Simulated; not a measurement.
# GdMgGa (P-62m): melt, quench and glass, part 3 of 4

What does a liquid and a glass of the formula of GdMgGa (P-62m) look like? Random packing, a short run at 2760 K, a quench and a relaxation.

DFT PBEsol, scalar-relativistic, plane waves, PAW.

## 13. Relaxing the quenched cell, volume free

Contents of input.yaml:

```yaml
crystal:
  lattice:
    - [7.8878451512, 0.0, 0.0]
    - [0.0, 7.8878451512, 0.0]
    - [0.0, 0.0, 7.8878451512]
  atoms:
    - { symbol: Ga, position: [0.8255109329, 0.442215875, 0.3831423142] }
    - { symbol: Ga, position: [0.2151149029, 0.9817391762, 0.6298084169] }
    - { symbol: Ga, position: [0.057178918, 0.3035197866, 0.8517149341] }
    - { symbol: Ga, position: [0.3501986, 0.723229141, 0.3988895987] }
    - { symbol: Ga, position: [0.930329209, 0.9140079813, 0.9112321083] }
    - { symbol: Ga, position: [0.3739571025, 0.3278132742, 0.9348799482] }
    - { symbol: Gd, position: [0.036644699, 0.652781427, 0.5988359534], spin: 7.67 }
    - { symbol: Gd, position: [0.1998746488, 0.1010788621, 0.1896467752], spin: 7.67 }
    - { symbol: Gd, position: [0.6827478581, 0.5848720724, 0.6822963812], spin: 7.67 }
    - { symbol: Gd, position: [0.7147236042, 0.8116118787, 0.2121191129], spin: 7.67 }
    - { symbol: Gd, position: [0.0736945742, 0.5856414026, 0.1179268072], spin: 7.67 }
    - { symbol: Gd, position: [0.8469643423, 0.1208855258, 0.5795706532], spin: 7.67 }
    - { symbol: Mg, position: [0.3657672809, 0.7248713089, 0.8669522933] }
    - { symbol: Mg, position: [0.3259639433, 0.3710025631, 0.5949552588] }
    - { symbol: Mg, position: [0.5062078558, 0.4480047084, 0.2465669659] }
    - { symbol: Mg, position: [0.8050015539, 0.2108593116, 0.1125436595] }
    - { symbol: Mg, position: [0.4882845049, 0.0786182261, 0.4514451897] }
    - { symbol: Mg, position: [0.567961265, 0.0361170729, 0.8590573698] }
basis:
  ecutwfc: 420
kpoints:
  mp_grid: { grid: [1, 1, 1] }
hamiltonian:
  xc: pbesol
scf:
  occupations: { method: gaussian, width: 0.05 }
  lower_state_search: "off"
output:
  forces: true
  stress: true
  eigenvalues: true
  populations: true
magnetization:
  spin_polarized: true
relax:
  adjacent_minimum: "off"
  f_tol: 0.05
  max_steps: 45
  cell: { stress_tol: 0.3, fix: [shape] }
```

Command:

```console
$ dft run input.yaml --threads 8 --pin off --max-ram 14336MiB --backend cpu --events-out ev --progress --plain --runs-dir out
```

What it wrote (excerpt; [...] marks lines left out):

```text
Warning: RAYON_NUM_THREADS=8 ignored (pool sized by the plan → 8); use --threads N
Gd: projections on atomic orbitals take those of the free atom [Kr 4d10] 4f7 5s2 5p6 5d1 6s2, of charge +0.00 (hamiltonian.pseudopotentials.projection_atoms); the dataset's partial waves leave at most 2.5e-4 of an orbital's norm unspanned inside its sphere
[...]
Pseudopotentials: kind: paw
Pseudopotential: Ga, paw, valence charge 13, recommended cutoff 420 eV (normal), Ga.paw
[...]
spin=Collinear: Kerker preconditioning applied to the charge; magnetization (m = ρ↑ − ρ↓) channel mixes plain (no charge-response kernel on spin).
[...]
spin-set hold released at iteration 10 (site moments contracting): the magnetisation degrees of freedom join the quasi-Newton model from the next iteration; the mixer history was flushed
[...]
SCF iter  30: F=—  HF=-89302.993361 eV  |F-HF|=—  |Δ(HF+E_count)|=   1.00e-2  Δρ=3.79e-3 (↑4.00e-4 ↓3.79e-3)  dr2=9.83e-2  dr2_m=1.58e-2  M=42.000 μB ∫|m|=43.187 μB  β_m=0.34  ethr=5.98e-5  ⟨swp⟩=2.5  Hψ=395  notcnv=0  defer=50
```

## 14. The output, continued: the quenched cell relaxed, volume free

Output, continued (excerpt; [...] marks lines left out):

```text
SCF iter  31: F=—  HF=-89303.001034 eV  |F-HF|=—  |Δ(HF+E_count)|=   7.67e-3  Δρ=8.40e-3 (↑4.63e-4 ↓8.40e-3)  dr2=4.41e-1  dr2_m=7.68e-2  M=42.000 μB ∫|m|=43.007 μB  β_m=0.24  ethr=3.99e-5  ⟨swp⟩=2.5  Hψ=495  notcnv=0  defer=50  recentre
[...]
relax step  17: F+E_penalty+E_count = -89308.80416167 eV  Δ(F+E_penalty+E_count) = -2.412e-1 eV  max|allowed force component| = 3.362e-1 eV/Å  Δτ_max = 0.2000 Å  P = -0.178 GPa  Ω = 421.971 Å³  energy of the carried Pulay correction = +9.790e-3 eV  fix = [alpha, beta, gamma, b/a, c/a]  [...]
```

## 15. More of the same log: the quenched cell relaxed, volume free

The log, continued:

```text
relax step  18: F+E_penalty+E_count = -89308.94282741 eV  Δ(F+E_penalty+E_count) = -1.387e-1 eV  max|allowed force component| = 1.286e-1 eV/Å  Δτ_max = 0.2000 Å  P = -0.011 GPa  Ω = 419.166 Å³  energy of the carried Pulay correction = +1.022e-2 eV  fix = [alpha, beta, gamma, b/a, c/a]  reactions: b/a +0.071, c/a -0.547 GPa; alpha -0.022, beta -0.039, gamma -0.666 GPa/rad  (13 SCF iters, dr2 threshold 1.80e-6 eV, accepted)
relax step  19: F+E_penalty+E_count = -89308.98326635 eV  Δ(F+E_penalty+E_count) = -4.044e-2 eV  max|allowed force component| = 1.168e-1 eV/Å  Δτ_max = 0.1951 Å  P = +0.011 GPa  Ω = 418.285 Å³  energy of the carried Pulay correction = +1.036e-2 eV  fix = [alpha, beta, gamma, b/a, c/a]  reactions: b/a -0.235, c/a -0.375 GPa; alpha +0.128, beta -0.135, gamma -0.822 GPa/rad  (10 SCF iters, dr2 threshold 1.03e-6 eV, accepted)
relax step  20: F+E_penalty+E_count = -89309.01657179 eV  Δ(F+E_penalty+E_count) = -3.331e-2 eV  max|allowed force component| = 8.577e-2 eV/Å  Δτ_max = 0.2000 Å  P = +0.077 GPa  Ω = 417.553 Å³  energy of the carried Pulay correction = +1.047e-2 eV  fix = [alpha, beta, gamma, b/a, c/a]  reactions: b/a -0.294, c/a -0.342 GPa; alpha +0.165, beta -0.012, gamma -0.794 GPa/rad  (10 SCF iters, dr2 threshold 8.53e-7 eV, accepted)
relax step  21: F+E_penalty+E_count = -89309.03464635 eV  Δ(F+E_penalty+E_count) = -1.807e-2 eV  max|allowed force component| = 8.821e-2 eV/Å  Δτ_max = 0.1926 Å  P = -0.014 GPa  Ω = 418.209 Å³  energy of the carried Pulay correction = +1.037e-2 eV  fix = [alpha, beta, gamma, b/a, c/a]  reactions: b/a -0.433, c/a -0.213 GPa; alpha +0.175, beta +0.225, gamma -0.657 GPa/rad  (10 SCF iters, dr2 threshold 4.60e-7 eV, accepted)
relax step  22: F+E_penalty+E_count = -89309.03799505 eV  Δ(F+E_penalty+E_count) = -3.349e-3 eV  max|allowed force component| = 8.300e-2 eV/Å  Δτ_max = 0.1021 Å  P = +0.028 GPa  Ω = 417.594 Å³  energy of the carried Pulay correction = +1.046e-2 eV  fix = [alpha, beta, gamma, b/a, c/a]  reactions: b/a -0.470, c/a -0.178 GPa; alpha +0.241, beta +0.398, gamma -0.479 GPa/rad  (9 SCF iters, dr2 threshold 4.86e-7 eV, accepted)
relax step  23: F+E_penalty+E_count = -89309.04258117 eV  Δ(F+E_penalty+E_count) = -4.586e-3 eV  max|allowed force component| = 2.608e-2 eV/Å  Δτ_max = 0.0231 Å  P = +0.001 GPa  Ω = 418.062 Å³  energy of the carried Pulay correction = +1.039e-2 eV  fix = [alpha, beta, gamma, b/a, c/a]  reactions: b/a -0.507, c/a -0.151 GPa; alpha +0.224, beta +0.394, gamma -0.533 GPa/rad  (8 SCF iters, dr2 threshold 4.31e-7 eV, accepted)
relax step  24: F+E_penalty+E_count = -89309.03368238 eV  Δ(F+E_penalty+E_count) = +8.899e-3 eV  max|allowed force component| = 2.615e-2 eV/Å  Δτ_max = 0.0000 Å  P = -0.006 GPa  Ω = 418.062 Å³  fix = [alpha, beta, gamma, b/a, c/a]  reactions: b/a -0.507, c/a -0.151 GPa; alpha +0.224, beta +0.394, gamma -0.533 GPa/rad  stress off target by 6.37e-3 GPa on what of the cell is left free  SCF on the basis re-selected at this cell (its energy is not comparable with the rows above)  (7 SCF iters)
basis re-selected at this cell: Δ(F+E_penalty+E_count) = +8.899e-3 eV, ΔP = -0.007 GPa vs the last step (what re-selecting the basis moved, of the pressure what is left beyond the Pulay correction that the steps carried, after the strain that the cell walked since its last selection, with what the two solves' SCF thresholds leave and, on support functions, any second-order correction that the steps lacked; it is no measure of the basis error at this ecutwfc). The dense FFT grid was sized anew with the basis: this SCF ran on 50×50×50 points, the steps before it on 54×54×54, so part of this shift can come from that change (see relax.cell in the input reference). This SCF's stress stands 6.37e-3 GPa from its target on what of the cell is left free (relax.cell.stress_tol is 3.00e-1 GPa) and its largest allowed force component is 2.61e-2 eV/Å (relax.f_tol is 5.00e-2 eV/Å): within both
SCF converged after 7 iterations
Magnetization: 44.0000 μB (145.0000 up, 101.0000 down)
Absolute magnetization: 44.6275 μB (∫|ρ↑−ρ↓|, with the PAW one-centre terms)
Spin contamination: 0.1233 ħ² per cell (⟨S²⟩ above its minimum at these occupations)
Per-site moments (μB) at R_I (Å): [(-0.023407459215518817, 1.1316328774483182), (-0.0028776911052027674, 1.0267803524651447), (-0.0016594807188224947, 1.0189968698504859), (-0.012656427939304675, 1.0267803524651447), (-0.019346165142424997, 1.08025142476903), (-0.015799409943267697, 1.0189968698504859), (7.170864089991682, 1.2013357950969936), (7.025324632770568, 1.236913022079282), (7.03624830276439, 1.1927359906892725), (7.063908762972528, 1.217659564621346), (7.144418820717557, 1.2043663421357766), (7.0155910282836045, 1.1744749851952279), (0.0009294440825531035, 1.1175668850846783), (-0.009548740254411332, 1.1237298740848445), (-0.0038392226662676567, 1.1170964048840457), (-0.004554373529010035, 1.1808505289133067), (-0.012225269687899012, 1.1037766948513927), (0.0028676498751312213, 1.08025142476903)]
Free energy (F): -89309.033682 eV
Harris-Foulkes:  -89309.033682 eV  (|F-HF|=1.46e-11)
Internal energy: -89309.033682 eV  (E = F + TS)
E sigma→0 (E₀):  -89309.033682 eV
Fermi energy:    9.999120 eV
--- Per-component energies (eV) ---
  E_band       = -2441.527044
  E_kinetic    = 3567.075331
  E_local      = -33533.023946  (includes V_loc(G=0)·N_el)
  E_nonlocal   = 4864.182916
  E_hartree    = 13986.541432
  E_xc         = -1979.412443
  E_vxc        = -2093.625171  (∫ρ·V_xc dr)
  E_paw        = -51440.236339  (= ΣΔE_a)
  E_vpaw       = -3219.218762  (= ΣTr[D̂ρ^β])
  E_aug_tail   = -0.000667  (compensation charges beyond the density's cutoff)
  E_ewald      = -24783.658032
  E_core_change = 9.498065  (= ΣΔE_core)
  E_smearing   = -0.000000  (= −TS)
  E_closure    = -0.000000  (closes the sum)
  Σ components = -89309.033682   (vs F -89309.033682, Δ=0.00e0)
--- Forces (eV/Å), atoms counted from 1 ---
  atom   1  Ga    -0.00317187    -0.01091722    -0.00489448
  atom   2  Ga    -0.02614845    -0.00793372    -0.01031075
  atom   3  Ga     0.00781286     0.00431134     0.00795576
  atom   4  Ga    -0.01132012    -0.00321651    -0.00078599
  atom   5  Ga     0.00541861     0.00761249     0.01195229
  atom   6  Ga    -0.01006531    -0.00511704    -0.00404147
  atom   7  Gd     0.01151789    -0.00135546    -0.01849153
  atom   8  Gd    -0.01199711     0.00735539     0.00321882
  atom   9  Gd    -0.00279367    -0.01209264    -0.00924407
  atom  10  Gd     0.00676606    -0.00094812     0.01430617
  atom  11  Gd    -0.00145591    -0.00324736    -0.00321610
  atom  12  Gd     0.00009733     0.00017919     0.00126506
  atom  13  Mg    -0.01659185    -0.00630998     0.00445684
  atom  14  Mg     0.00315214     0.01663696    -0.00220679
  atom  15  Mg     0.02102498    -0.00654753     0.01528617
  atom  16  Mg    -0.00437574    -0.01330293     0.00362261
  atom  17  Mg     0.00873837     0.01711265    -0.01894819
  atom  18  Mg     0.02338609     0.01778610     0.01007307
  max |Σ_I F_I| component: 5.71e-6 eV/Å
--- Stress (GPa, compression-positive) ---
        0.651432       0.533191      -0.394019
        0.533191      -0.513184      -0.223781
       -0.394019      -0.223781      -0.157345
  P = ⅓ Tr σ = -0.0064 GPa (-0.064 kbar)
--- Band table (eV) ---
  k-point 0 ↑: bands = ["-65.3862", "-65.2366", "-65.1379", "-65.1033", "-65.0724", "-64.8948", "-35.1993", "-35.1480", "-35.1318", "-35.1034", "-35.0793", "-35.0166", "-32.3445", "-32.3347", "-32.3147", "-32.1966", "-32.1802", "-32.1686", "-32.0918", "-32.0843", "-32.0719", "-32.0589", "-32.0427", "-32.0388", "-32.0348", "-32.0077", "-32.0030", "-31.8555", "-31.8493", "-31.8152", "-12.9570", "-12.8334", "-12.7469", "-12.7177", "-12.7004", "-12.6776", "-12.6551", "-12.6142", "-12.5840", "-12.5752", "-12.5217", "-12.3913", "-12.3609", "-12.3442", "-12.3366", "-12.3115", "-12.2886", "-12.2824", "-4.8787", "-4.8073", "-4.7829", "-4.7605", "-4.7513", "-4.6625", "-4.5491", "-4.5342", "-4.4747", "-4.4734", "-4.3658", "-4.3503", "-4.3429", "-4.3411", "-4.3314", "-4.3236", "-4.3165", "-4.3110", "-4.3031", "-4.2364", "-4.0752", "-4.0574", "-4.0314", "-4.0027", "-3.9797", "-3.7672", "-3.7579", "-3.7412", "-3.7323", "-3.7217", "1.5937", "2.9019", "3.7054", "4.3299", "4.4185", "4.7569", "5.2048", "5.2144", "5.2385", "5.2444", "5.2530", "5.2568", "5.2578", "5.2640", "5.2670", "5.2734", "5.2821", "5.2891", "5.2935", "5.2966", "5.3008", "5.3041", "5.3141", "5.3190", "5.3230", "5.3262", "5.3307", "5.3342", "5.3378", "5.3392", "5.3446", "5.3482", "5.3539", "5.3577", "5.3608", "5.3622", "5.3652", "5.3795", "5.3835", "5.3862", "5.3944", "5.3971", "5.4084", "5.4111", "5.4190", "5.4244", "5.4308", "5.4426", "5.8971", "6.2257", "6.8743", "7.4224", "7.5787", "7.7275", "7.8901", "8.1332", "8.2974", "8.5138", "8.5435", "8.7183", "8.8388", "8.8598", "8.9790", "9.1426", "9.3594", "9.6826", "9.8010", "10.4095", "10.6788", "11.0079", "11.0324", "11.2882", "11.3447", "11.6182", "11.6498", "11.6924", "11.9702", "12.1678", "12.3174", "12.4536", "12.5449", "12.6597", "12.7559", "12.8987", "13.0485", "13.4797", "13.5732", "13.7106", "13.8658", "13.9346", "14.0283", "14.1178", "14.4101", "14.5312", "14.7232", "14.7580", "14.8892", "15.0422"]
[... 1 line left out ...]
--- Relaxed structure (23 steps of the walk, 23 accepted, 1 SCFs on fresh bases) ---
  F+E_penalty+E_count = -89309.03368238 eV   max|allowed force component| = 2.615e-2 eV/Å   (the final SCF, on the basis selected at the relaxed cell)
  cell:  # Å, volume = 418.0622 Å³
    - [7.4773369711853706, -5.491577750517173e-112, -1.0207883050550862e-111]
    - [-5.491577750517173e-112, 7.4773369711853706, 2.1632045618889666e-112]
    - [-1.0207883050550862e-111, 2.1632045618889666e-112, 7.4773369711853706]
  atoms:
    - { symbol: Ga, position: [0.7939459391392469, 0.3669853791088589, 0.432911202124799] }
    - { symbol: Ga, position: [0.3758146115609339, 0.9987064788599272, 0.6509994364429028] }
    - { symbol: Ga, position: [0.17545361607326074, 0.26723034966911097, 0.8980047115569584] }
    - { symbol: Ga, position: [0.29834748028440744, 0.8437265092547872, 0.36674811621245695] }
    - { symbol: Ga, position: [0.8827149199122204, 0.8040333091818745, 0.9285216228227368] }
    - { symbol: Ga, position: [0.39807186120065463, 0.511209480424306, 0.9057707626028665] }
    - { symbol: Gd, position: [0.06938663052018149, 0.6115866906573961, 0.6459999856826096] }
    - { symbol: Gd, position: [-0.00915331229488405, 0.08683252575966839, 0.20491771898172884] }
    - { symbol: Gd, position: [0.6206300998591864, 0.6796090086950622, 0.6381034311234907] }
    - { symbol: Gd, position: [0.6171394059430716, 0.6517060066640763, 0.20262302831020096] }
    - { symbol: Gd, position: [0.06731356079885792, 0.5769767935002396, 0.1996111651181095] }
    - { symbol: Gd, position: [0.9867749094267392, 0.07639746491961033, 0.6278645253973582] }
    - { symbol: Mg, position: [0.27122393517842386, 0.8658716290049264, 0.9714642694975867] }
    - { symbol: Mg, position: [0.3697380922833126, 0.3467708434500218, 0.543536740217698] }
    - { symbol: Mg, position: [0.40623892985409693, 0.26698641996588224, 0.17712759315119356] }
    - { symbol: Mg, position: [0.7917617601797691, 0.3828376188824824, -0.09664054531802037] }
    - { symbol: Mg, position: [0.6271837507724052, 0.041850086221375433, 0.39997296810264915] }
    - { symbol: Mg, position: [0.6235396050081168, 0.03955299968039372, 0.9240470084726752] }
--- Löwdin populations: 18 sites ---
  site symbol       q [e]    m [muB]
     0     Ga     14.3887    -0.0160
     1     Ga     14.1660    -0.0121
     2     Ga     13.9986     0.0058
     3     Ga     14.0117    -0.0267
     4     Ga     14.3154    -0.0475
     5     Ga     14.1595    -0.0601
     6     Gd     17.6308     7.5853
     7     Gd     17.8122     7.2285
     8     Gd     17.7886     7.2893
     9     Gd     17.8666     7.3091
    10     Gd     17.7077     7.5149
    11     Gd     17.7979     7.2520
    12     Mg      8.7410     0.0039
    13     Mg      8.9525    -0.0056
    14     Mg      8.8957    -0.0109
    15     Mg      8.9448    -0.0014
    16     Mg      8.8096    -0.0222
    17     Mg      8.9109     0.0082
  spilling = 0.004479 (of n_electrons = 246.000000)
```

Run time: 1.8 min. Hardware: 8 threads of Arm Neoverse V1, shared host; peak memory 0.91 GiB.

Relaxation path:

```csv
step,energy from step 1 (eV/cell),largest force component (eV/Å),pressure (GPa),volume (Å³)
1,0.0000,1.1970,-3.63,490.77
2,-1.7459,0.5584,-1.01,450.10
3,-2.3394,0.2910,0.90,429.72
4,-2.5953,0.2759,0.24,434.43
5,-2.7741,0.2311,-0.34,438.09
6,-2.8978,0.2626,-0.25,436.38
7,-3.0200,0.2692,-0.14,434.51
8,-3.1954,0.2538,-0.07,432.45
9,-3.4267,0.3189,-0.08,430.60
10,-3.6730,0.2898,0.08,428.80
11,-3.9904,0.2622,0.18,428.23
12,-4.3391,0.3035,0.06,428.71
13,-4.6611,0.3174,-0.06,428.80
14,-4.9851,0.3930,-0.15,428.22
15,-5.3047,0.4807,-0.27,427.03
16,-5.5745,0.5226,-0.29,425.04
17,-5.8157,0.3362,-0.18,421.97
18,-5.9544,0.1286,-0.01,419.17
19,-5.9949,0.1168,0.01,418.28
20,-6.0282,0.0858,0.08,417.55
21,-6.0462,0.0882,-0.01,418.21
22,-6.0496,0.0830,0.03,417.59
23,-6.0542,0.0261,0.00,418.06
24,-6.0453,0.0261,-0.01,418.06
```

Step 1 is the start. Step 24 repeats the geometry before on a plane-wave basis chosen anew for that cell, so the energy can jump there without any move; the table keeps such jumps.

| input's cell | before | after | change |
| --- | --- | --- | --- |
| a (Å) | 7.888 | 7.477 | -5.2 % |
| b (Å) | 7.888 | 7.477 | -5.2 % |
| c (Å) | 7.888 | 7.477 | -5.2 % |
| volume (Å³/atom) | 27.26 | 23.23 | -14.8 % |

Largest move: Mg16, 2.03 Å, apart from the change of the cell.

(Part 3 of 4 ends here.)
